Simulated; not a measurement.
**Pd: mixing Pd and Rh on one sublattice**

Do Pd and Rh mix on the Pd sites of Pd? Both end members and a few ordered cells of 6 atoms are relaxed.

Program: an electronic-structure code. Level of theory: DFT PBE, scalar-relativistic, plane waves, PAW. These are calculated values, not measurements.

5 further runs of the same task are left out: 3 that didn't finish, 2 set aside as unsound or not needed.

**Experimental background.**

From “Strong-coupling superconductivity of SrIr2 and SrRh2: Phonon engineering of metallic Ir and Rh”, 2021, arxiv:2108.03692, for a bulk crystal of Rh: lattice constant a 3.803 Å.

How close the calculation comes is told below.

## 1. The structure to begin with

The structure is cubic, space group Fm-3m (No. 225). The conventional cell has a = 3.942 Å, b = 3.942 Å, c = 3.942 Å, α = 90.00°, β = 90.00°, γ = 90.00°. Around Pd (site symmetry m-3m) lie 12 Pd at 2.79 Å.

Coordinates:

```cif
data_structure
_symmetry_space_group_name_H-M 'Fm-3m'
_symmetry_Int_Tables_number 225
_cell_length_a 3.9422
_cell_length_b 3.9422
_cell_length_c 3.9422
_cell_angle_alpha 90.000
_cell_angle_beta 90.000
_cell_angle_gamma 90.000
_cell_volume 61.27
loop_
_atom_site_label
_atom_site_type_symbol
_atom_site_symmetry_multiplicity
_atom_site_Wyckoff_symbol
_atom_site_fract_x
_atom_site_fract_y
_atom_site_fract_z
_atom_site_occupancy
Pd1 Pd 4 a 0.00000 0.00000 0.00000 1
```

It goes back to an entry of the Materials Project.

This cell was relaxed beforehand with the same method: volume 15.32 Å³/atom, gap on the mesh none (metal).

## 2. Probe: one point at the start (Rh, the other end member)

The input, input.yaml:

```yaml
crystal:
  lattice:
    - [0.0, 1.9999182221, 1.9999182221]
    - [1.9999182221, 0.0, 1.9999182221]
    - [1.9999182221, 1.9999182221, 0.0]
  atoms:
    - { symbol: Rh, position: [0.0, 0.0, 0.0] }
basis:
  ecutwfc: 420
kpoints:
  mp_grid: { grid: [8, 8, 8] }
hamiltonian:
  xc: pbe
scf:
  occupations: { method: gaussian, width: 0.1 }
output:
  forces: true
  stress: true
  eigenvalues: true
```

On the command line:

```bash
$ dft run input.yaml --threads 1 --pin off --max-ram 2560MiB --backend cpu --events-out ev --progress --plain --runs-dir out
```

Log, shortened:

```text
Warning: RAYON_NUM_THREADS=1 ignored (pool sized by the plan → 1); use --threads N
[...]
Pseudopotentials: kind: paw
Pseudopotential: Rh, paw, valence charge 17, recommended cutoff 420 eV (normal), Rh.paw
Functional definition: PBE
[...]
Crystal: 1 atoms, lattice volume = 15.998 Å³
Basis set: ecut = 420 eV, 331 PW (Γ), exchange–correlation on 40×40×40 points (8 copies of the dense FFT grid, shifted against one another)
Bands: 13, of which v1, the nominal top of the filled ones, is band 9 counted from 1 (8 counted from 0)
Symmetry: 48 space group operations
Space group: Fm-3m (ITA 225), of the structure as read, at distance tolerance 2.5e-5 Å
k-points: 29 of 512
[...]
SCF converged after 6 iterations
Free energy (F): -6402.705116 eV
[...]
E sigma→0 (E₀):  -6402.698542 eV
Entropy (-TS):   -0.013149 eV (-13.149 meV/atom)
Fermi energy:    18.383159 eV
[...]
--- Forces (eV/Å), atoms counted from 1 ---
  atom   1  Rh    -0.00000000     0.00000000    -0.00000000
[...]
--- Stress (GPa, compression-positive) ---
      -23.191486      -0.000000      -0.000000
       -0.000000     -23.191486      -0.000000
        0.000000      -0.000000     -23.191486
  P = ⅓ Tr σ = -23.1915 GPa (-231.915 kbar)
--- Band table (eV; the first three rows and the last of 29) ---
  k-point 0: bands = ["-60.0777", "-27.7028", "-27.7028", "-27.7028", "11.4718", "15.9400", "15.9400", "15.9400", "17.5850", "17.5850", "34.1905", "38.7536", "38.7536"]
[...]
```

It took 0.6 s on 1 thread of Arm Neoverse V1, shared host; peak memory 0.24 GiB.

Read-out: pressure -23.2 GPa, largest force 0.00 eV/Å, gap on this mesh none (metal). With stress or forces this large, a rough relaxation on a coarse mesh goes ahead of the careful one.

## 3. Rough relaxation on the coarse mesh (Rh, the other end member)

input.yaml, as its differences from that of step 2:

```diff
@@ -19 +19,6 @@
   eigenvalues: true
+relax:
+  adjacent_minimum: "off"
+  f_tol: 0.05
+  max_steps: 60
+  cell: { stress_tol: 0.5 }
```

On the command line:

```bash
$ dft run input.yaml --threads 1 --pin off --max-ram 2560MiB --backend cpu --events-out ev --progress --plain --runs-dir out
```

Log:

```text
Warning: RAYON_NUM_THREADS=1 ignored (pool sized by the plan → 1); use --threads N
Engine: dft, aarch64-unknown-linux-gnu
[... 3 set-up lines as earlier in the session ...]
  parameter kappa = 0.804
  parameter beta = 0.06672455060314922
  exchange = pbe_x(kappa = kappa, mu = beta*pi^2/3)
  correlation = pbe_c(beta = beta)
Crystal: 1 atoms, lattice volume = 15.998 Å³
Basis set: ecut = 420 eV, 331 PW (Γ), exchange–correlation on 40×40×40 points (8 copies of the dense FFT grid, shifted against one another)
Bands: 13, of which v1, the nominal top of the filled ones, is band 9 counted from 1 (8 counted from 0)
[... 2 set-up lines as earlier in the session ...]
k-points: 29 of 512
Non-local potential: Rh, projectors of the file, l = 0: 3, l = 1: 2, l = 2: 2, l = 3: 1
PAW form: soft (Blöchl's): semilocal exchange-correlation on the pseudo side does not see the compensation charge
PAW one-centre angular grid: Rh, 590 points (default); XC on 64 Gauss nodes
Initial density: superposition of atomic densities (neutral atoms: chi_scale 0, normalization atom), corrected by the library's trained network
Initial wavefunctions: pseudopotential atomic-orbital guess
Functional: x = pbe(κ = 0.804, μ = 0.2195149727645171), c = pbe(β = 0.06672455060314922)
SCF iter   1: F=—  HF=-6402.705479 eV  |F-HF|=—  |Δ(HF+E_count)|=         —  Δρ=7.71e-3  dr2=1.58e-3  ethr=1.77e-3  ⟨swp⟩=4.9  Hψ=2025  notcnv=0
preconditioner: auto → none  [metal: Δε(μ)=0.065 eV  Ē_g=12.468 eV  σ=0.100 eV  W_gap=0.35  n_scr=8 (ndim 8)  ℏωp=27.9 eV  f_vac=0.000  D(μ)=2.59/eV (n_scr^D=50)  sad-step TF]
SCF iter   2: F=—  HF=-6402.705129 eV  |F-HF|=—  |Δ(HF+E_count)|=   3.50e-4  Δρ=3.92e-3  dr2=3.53e-4  ethr=9.27e-6  ⟨swp⟩=2.3  Hψ=724  notcnv=0
SCF iter   3: F=—  HF=-6402.705133 eV  |F-HF|=—  |Δ(HF+E_count)|=   3.30e-6  Δρ=6.99e-4  dr2=7.15e-5  ethr=2.07e-6  ⟨swp⟩=1.6  Hψ=519  notcnv=0
SCF iter   4: F=—  HF=-6402.705116 eV  |F-HF|=—  |Δ(HF+E_count)|=   1.66e-5  Δρ=1.43e-4  dr2=7.24e-7  ethr=4.21e-7  ⟨swp⟩=2.3  Hψ=531  notcnv=0
SCF iter   5: F=—  HF=-6402.705116 eV  |F-HF|=—  |Δ(HF+E_count)|=   5.31e-7  Δρ=3.11e-5  dr2=1.49e-7  ethr=4.26e-9  ⟨swp⟩=2.4  Hψ=558  notcnv=0
SCF iter   6: F=-6402.705116 eV  HF=-6402.705116 eV  |F-HF|=8.87e-10  |Δ(HF+E_count)|=   3.73e-8  Δρ=5.26e-6  dr2=2.96e-9  ethr=5.88e-10  ⟨swp⟩=4.4  Hψ=1188  notcnv=0
SCF 1 converged in 6 iterations: F = -6402.705116 eV  dr2 = 2.96e-9
relax step   1: F+E_penalty+E_count = -6402.70511638 eV  Δ(F+E_penalty+E_count) = +0.000e0 eV  max|allowed force component| = 0.000e0 eV/Å  Δτ_max = 0.0000 Å  P = -23.191 GPa  Ω = 15.998 Å³  (6 SCF iters, dr2 threshold 1.00e-7 eV, accepted)
[... 13 lines left out ...]
relax step   2: F+E_penalty+E_count = -6402.85834976 eV  Δ(F+E_penalty+E_count) = -1.532e-1 eV  max|allowed force component| = 0.000e0 eV/Å  Δτ_max = 0.0000 Å  P = +6.151 GPa  Ω = 13.771 Å³  energy of the carried Pulay correction = +1.215e-3 eV  (6 SCF iters, dr2 threshold 1.00e-7 eV, accepted)
[... 18 lines left out ...]
relax step   4: F+E_penalty+E_count = -6402.86411300 eV  Δ(F+E_penalty+E_count) = -5.686e-4 eV  max|allowed force component| = 0.000e0 eV/Å  Δτ_max = 0.0000 Å  P = -0.081 GPa  Ω = 14.092 Å³  energy of the carried Pulay correction = +1.028e-3 eV  (4 SCF iters, dr2 threshold 1.00e-7 eV, accepted)
[... 9 lines left out ...]
relax step   5: F+E_penalty+E_count = -6402.86289995 eV  Δ(F+E_penalty+E_count) = +1.213e-3 eV  max|allowed force component| = 0.000e0 eV/Å  Δτ_max = 0.0000 Å  P = -0.057 GPa  Ω = 14.092 Å³  stress off target by 5.69e-2 GPa  SCF on the basis re-selected at this cell (its energy is not comparable with the rows above)  (5 SCF iters)
[... 1 line left out ...]
SCF converged after 5 iterations
Free energy (F): -6402.862900 eV
Harris-Foulkes:  -6402.862900 eV  (|F-HF|=7.28e-12)
Internal energy: -6402.852748 eV  (E = F + TS)
E sigma→0 (E₀):  -6402.857824 eV
Entropy (-TS):   -0.010152 eV (-10.152 meV/atom)
Fermi energy:    21.728042 eV
--- Per-component energies (eV) ---
  E_band       = -95.081475
  E_kinetic    = 572.925839
  E_local      = -1594.264261  (includes V_loc(G=0)·N_el)
  E_nonlocal   = 354.744472
  E_hartree    = 560.510022
  E_xc         = -221.727696
  E_vxc        = -278.334050  (∫ρ·V_xc dr)
  E_paw        = -3586.962144  (= ΣΔE_a)
  E_vpaw       = -271.174386  (= ΣTr[D̂ρ^β])
  E_aug_tail   = 0.000841  (compensation charges beyond the density's cutoff)
  E_ewald      = -2488.079820
  E_smearing   = -0.010152  (= −TS)
  E_closure    = 0.000000  (closes the sum)
  Σ components = -6402.862900   (vs F -6402.862900, Δ=0.00e0)
--- Forces (eV/Å), atoms counted from 1 ---
  atom   1  Rh     0.00000000    -0.00000000    -0.00000000
  max |Σ_I F_I| component: 1.44e-32 eV/Å
--- Stress (GPa, compression-positive) ---
       -0.056865      -0.000000      -0.000000
       -0.000000      -0.056865       0.000000
       -0.000000      -0.000000      -0.056865
  P = ⅓ Tr σ = -0.0569 GPa (-0.569 kbar)
--- Band table (eV; the first three rows and the last of 29) ---
  k-point 0: bands = ["-57.0768", "-24.5784", "-24.5784", "-24.5784", "13.9105", "18.7457", "18.7457", "18.7457", "20.7612", "20.7612", "37.5084", "42.7251", "42.7251"]
  k-point 1: bands = ["-57.0620", "-24.6799", "-24.5922", "-24.5922", "14.5003", "18.5215", "18.9539", "18.9539", "20.6675", "20.6675", "38.2697", "40.2974", "43.5717"]
  k-point 2: bands = ["-57.0261", "-24.9210", "-24.6255", "-24.6255", "15.6838", "18.6136", "19.0969", "19.0969", "20.9221", "20.9221", "36.5549", "38.9901", "45.5584"]
  k-point 28: bands = ["-56.9416", "-25.0225", "-25.0225", "-24.8335", "16.8769", "18.0416", "18.0416", "20.5643", "22.6647", "31.1417", "31.1417", "32.6999", "34.1234"]
--- Relaxed structure (4 steps of the walk, 4 accepted, 1 SCFs on fresh bases) ---
  F+E_penalty+E_count = -6402.86289995 eV   max|allowed force component| = 0.000e0 eV/Å   (the final SCF, on the basis selected at the relaxed cell)
  cell:  # Å, volume = 14.0924 Å³
    - [-4.331066227961251e-34, 1.9171302406496071, 1.9171302406496071]
    - [1.9171302406496071, -8.534748155100114e-34, 1.9171302406496071]
    - [1.9171302406496071, 1.9171302406496071, -7.738596274960177e-34]
  atoms:
    - { symbol: Rh, position: [0.0, 0.0, 0.0] }
```

Wall time 3 s (1 thread of Arm Neoverse V1, shared host); peak memory 0.26 GiB.

The steps of the relaxation:

| step | E - E(step 1) (eV/cell) | largest force component (eV/Å) | pressure (GPa) | volume (Å³) |
| --- | --- | --- | --- | --- |
| 1 | 0.0000 | 0.0000 | -23.19 | 16.00 |
| 2 | -0.1532 | 0.0000 | 6.15 | 13.77 |
| 3 | -0.1584 | 0.0000 | -1.71 | 14.18 |
| 4 | -0.1590 | 0.0000 | -0.08 | 14.09 |
| 5 | -0.1578 | 0.0000 | -0.06 | 14.09 |

Step 1 is the start. Step 5 repeats the geometry before it on a plane-wave basis chosen anew for that cell, so its energy need not be comparable with the rows above.

Lengths and angles in the start's conventional setting:

|  | before | after | change |
| --- | --- | --- | --- |
| a (Å) | 4.000 | 3.834 | -4.1 % |
| b (Å) | 4.000 | 3.834 | -4.1 % |
| c (Å) | 4.000 | 3.834 | -4.1 % |
| volume (Å³/atom) | 16.00 | 14.09 | -11.9 % |
| shortest distance (Å) | 2.828 | 2.711 | -4.1 % |
| space group (0.01 Å) | Fm-3m | Fm-3m | same |

Forces and stress were held to the start's 48 operations: a distortion of lower symmetry was not tested.

## 4. The relaxation (Rh, the other end member)

The input, input.yaml:

```yaml
crystal:
  lattice:
    - [0.0, 1.9171302406, 1.9171302406]
    - [1.9171302406, 0.0, 1.9171302406]
    - [1.9171302406, 1.9171302406, 0.0]
  atoms:
    - { symbol: Rh, position: [0.0, 0.0, 0.0] }
basis:
  ecutwfc: 420
kpoints:
  mp_grid: { grid: [18, 18, 18] }
hamiltonian:
  xc: pbe
scf:
  occupations: { method: gaussian, width: 0.1 }
output:
  forces: true
  stress: true
  eigenvalues: true
relax:
  adjacent_minimum: "off"
  f_tol: 0.01
  max_steps: 60
  cell: { stress_tol: 0.1 }
```

On the command line:

```bash
$ dft run input.yaml --threads 1 --pin off --max-ram 2560MiB --backend cpu --events-out ev --progress --plain --runs-dir out
```

Log:

```text
Warning: RAYON_NUM_THREADS=1 ignored (pool sized by the plan → 1); use --threads N
[... 8 set-up lines as earlier in the session ...]
Crystal: 1 atoms, lattice volume = 14.092 Å³
Basis set: ecut = 420 eV, 283 PW (Γ), exchange–correlation on 40×40×40 points (8 copies of the dense FFT grid, shifted against one another)
Bands: 13, of which v1, the nominal top of the filled ones, is band 9 counted from 1 (8 counted from 0)
[... 1 set-up line as earlier in the session ...]
Space group: Fm-3m (ITA 225), of the structure as read, at distance tolerance 2.4e-5 Å
k-points: 195 of 5832
[... 6 set-up lines as earlier in the session ...]
SCF iter   1: F=—  HF=-6402.891938 eV  |F-HF|=—  |Δ(HF+E_count)|=         —  Δρ=2.63e-3  dr2=2.08e-4  ethr=1.77e-3  ⟨swp⟩=4.9  Hψ=14014  notcnv=0
preconditioner: auto → none  [metal: Δε(μ)=0.008 eV  Ē_g=13.750 eV  σ=0.100 eV  W_gap=0.05  n_scr=0 (ndim 8)  ℏωp=29.7 eV  f_vac=0.000  D(μ)=1.44/eV (n_scr^D=14)]
SCF iter   2: F=—  HF=-6402.892022 eV  |F-HF|=—  |Δ(HF+E_count)|=   8.40e-5  Δρ=1.37e-3  dr2=5.16e-5  ethr=1.22e-6  ⟨swp⟩=2.7  Hψ=5869  notcnv=0
SCF iter   3: F=—  HF=-6402.892036 eV  |F-HF|=—  |Δ(HF+E_count)|=   1.43e-5  Δρ=6.27e-4  dr2=1.13e-5  ethr=3.03e-7  ⟨swp⟩=2.0  Hψ=3380  notcnv=0
SCF iter   4: F=—  HF=-6402.892045 eV  |F-HF|=—  |Δ(HF+E_count)|=   8.45e-6  Δρ=6.73e-5  dr2=3.43e-7  ethr=6.63e-8  ⟨swp⟩=2.5  Hψ=3868  notcnv=0
iter 5 did not close the SCF: its close was put off for the readings that it lacked (scf_convergence_deferred on its scf_iter line)
SCF iter   5: F=-6402.892044 eV  HF=-6402.892045 eV  |F-HF|=3.84e-9  |Δ(HF+E_count)|=   2.03e-8  Δρ=1.28e-5  dr2=8.99e-9  ethr=2.02e-9  ⟨swp⟩=2.2  Hψ=3687  notcnv=0
SCF iter   6: F=-6402.892045 eV  HF=-6402.892045 eV  |F-HF|=1.01e-10  |Δ(HF+E_count)|=   2.17e-9  Δρ=1.43e-6  dr2=1.76e-10  ethr=5.29e-11  ⟨swp⟩=2.7  Hψ=8394  notcnv=0
SCF 1 converged in 6 iterations: F = -6402.892045 eV  dr2 = 1.76e-10
relax step   1: F+E_penalty+E_count = -6402.89204450 eV  Δ(F+E_penalty+E_count) = +0.000e0 eV  max|allowed force component| = 0.000e0 eV/Å  Δτ_max = 0.0000 Å  P = -0.864 GPa  Ω = 14.092 Å³  (6 SCF iters, dr2 threshold 1.00e-7 eV, accepted)
[... 10 lines left out ...]
relax step   2: F+E_penalty+E_count = -6402.89213738 eV  Δ(F+E_penalty+E_count) = -9.287e-5 eV  max|allowed force component| = 0.000e0 eV/Å  Δτ_max = 0.0000 Å  P = +0.757 GPa  Ω = 14.004 Å³  energy of the carried Pulay correction = +6.035e-5 eV  (4 SCF iters, dr2 threshold 1.00e-7 eV, accepted)
[... 8 lines left out ...]
relax step   3: F+E_penalty+E_count = -6402.89220579 eV  Δ(F+E_penalty+E_count) = -6.841e-5 eV  max|allowed force component| = 0.000e0 eV/Å  Δτ_max = 0.0000 Å  P = -0.005 GPa  Ω = 14.045 Å³  energy of the carried Pulay correction = +3.221e-5 eV  (4 SCF iters, dr2 threshold 1.00e-7 eV, accepted)
[... 8 lines left out ...]
relax step   4: F+E_penalty+E_count = -6402.89217069 eV  Δ(F+E_penalty+E_count) = +3.510e-5 eV  max|allowed force component| = 0.000e0 eV/Å  Δτ_max = 0.0000 Å  P = -0.004 GPa  Ω = 14.045 Å³  stress off target by 3.91e-3 GPa  SCF on the basis re-selected at this cell (its energy is not comparable with the rows above)  (4 SCF iters)
basis re-selected at this cell: Δ(F+E_penalty+E_count) = +3.510e-5 eV, ΔP = +0.002 GPa vs the last step (what re-selecting the basis moved, of the pressure what is left beyond the Pulay correction that the steps carried, after the strain that the cell walked since its last selection, with what the two solves' SCF thresholds leave and, on support functions, any second-order correction that the steps lacked; it is no measure of the basis error at this ecutwfc). This SCF's stress stands 3.91e-3 GPa from its target on what of the cell is left free (relax.cell.stress_tol is 1.00e-1 GPa) and its largest allowed force component is 0.00e0 eV/Å (relax.f_tol is 1.00e-2 eV/Å): within both
SCF converged after 4 iterations
Free energy (F): -6402.892171 eV
Harris-Foulkes:  -6402.892171 eV  (|F-HF|=1.82e-12)
Internal energy: -6402.885011 eV  (E = F + TS)
E sigma→0 (E₀):  -6402.888591 eV
Entropy (-TS):   -0.007159 eV (-7.159 meV/atom)
Fermi energy:    21.790565 eV
--- Per-component energies (eV) ---
  E_band       = -94.221292
  E_kinetic    = 572.781766
  E_local      = -1589.247717  (includes V_loc(G=0)·N_el)
  E_nonlocal   = 354.503932
  E_hartree    = 558.557369
  E_xc         = -221.765479
  E_vxc        = -278.387998  (∫ρ·V_xc dr)
  E_paw        = -3586.839669  (= ΣΔE_a)
  E_vpaw       = -270.986921  (= ΣTr[D̂ρ^β])
  E_aug_tail   = 0.000884  (compensation charges beyond the density's cutoff)
  E_ewald      = -2490.876099
  E_smearing   = -0.007159  (= −TS)
  E_closure    = 0.000000  (closes the sum)
  Σ components = -6402.892171   (vs F -6402.892171, Δ=0.00e0)
--- Forces (eV/Å), atoms counted from 1 ---
  atom   1  Rh    -0.00000000    -0.00000000    -0.00000000
  max |Σ_I F_I| component: 7.40e-32 eV/Å
--- Stress (GPa, compression-positive) ---
       -0.003913      -0.000000      -0.000000
       -0.000000      -0.003913      -0.000000
       -0.000000      -0.000000      -0.003913
  P = ⅓ Tr σ = -0.0039 GPa (-0.039 kbar)
--- Band table (eV; the first three rows and the last of 195) ---
  k-point 0: bands = ["-57.0351", "-24.5295", "-24.5295", "-24.5295", "13.9785", "18.8029", "18.8029", "18.8029", "20.8192", "20.8192", "37.6079", "42.8297", "42.8297"]
  k-point 1: bands = ["-57.0320", "-24.5506", "-24.5323", "-24.5323", "14.1007", "18.7497", "18.8505", "18.8505", "20.7930", "20.7930", "37.7791", "42.1744", "43.0031"]
  k-point 2: bands = ["-57.0231", "-24.6114", "-24.5406", "-24.5406", "14.4516", "18.6163", "18.9749", "18.9749", "20.7368", "20.7368", "38.2347", "40.7859", "43.5078"]
  k-point 194: bands = ["-56.8981", "-25.0118", "-24.9438", "-24.7868", "16.8710", "17.6762", "18.5682", "20.6902", "22.7368", "30.4946", "31.9672", "32.8402", "34.2425"]
--- Relaxed structure (3 steps of the walk, 3 accepted, 1 SCFs on fresh bases) ---
  F+E_penalty+E_count = -6402.89217069 eV   max|allowed force component| = 0.000e0 eV/Å   (the final SCF, on the basis selected at the relaxed cell)
  cell:  # Å, volume = 14.0450 Å³
    - [4.649526980017226e-34, 1.9149780538620456, 1.9149780538620456]
    - [1.9149780538620456, 6.560291492353072e-34, 1.9149780538620456]
    - [1.9149780538620456, 1.9149780538620456, 5.031679882484394e-34]
  atoms:
    - { symbol: Rh, position: [0.0, 0.0, 0.0] }
```

Run time: 10 s. Hardware: 1 thread of Arm Neoverse V1, shared host; peak memory 0.31 GiB.

The steps of the relaxation:

```
step  energy from step 1 (eV/cell)  largest force component (eV/Å)  pressure (GPa)  volume (Å³)
   1                        0.0000                          0.0000           -0.86        14.09
   2                       -0.0001                          0.0000            0.76        14.00
   3                       -0.0002                          0.0000           -0.01        14.04
   4                       -0.0001                          0.0000            0.00        14.04
```

Step 1 is the start. Step 4 repeats the geometry before it on a plane-wave basis chosen anew for that cell, so its energy need not be comparable with the rows above.

Lengths and angles in the start's conventional setting:

|  | before | after | change |
| --- | --- | --- | --- |
| a (Å) | 3.834 | 3.830 | -0.1 % |
| b (Å) | 3.834 | 3.830 | -0.1 % |
| c (Å) | 3.834 | 3.830 | -0.1 % |
| volume (Å³/atom) | 14.09 | 14.04 | -0.3 % |
| shortest distance (Å) | 2.711 | 2.708 | -0.1 % |
| space group (0.01 Å) | Fm-3m | Fm-3m | same |

The run keeps the 48 symmetry operations of the start, so it could not have lowered the symmetry.

## 5. A common cell for all compositions

The supercell (0 -1 -1; 0 1 -2; 2 -1 -1, in the relaxed cell's vectors) has 6 atoms and 6 Pd sites. Mesh and smearing are the same for all, so that energies can be compared.

(Part 1 of 4 ends here.)
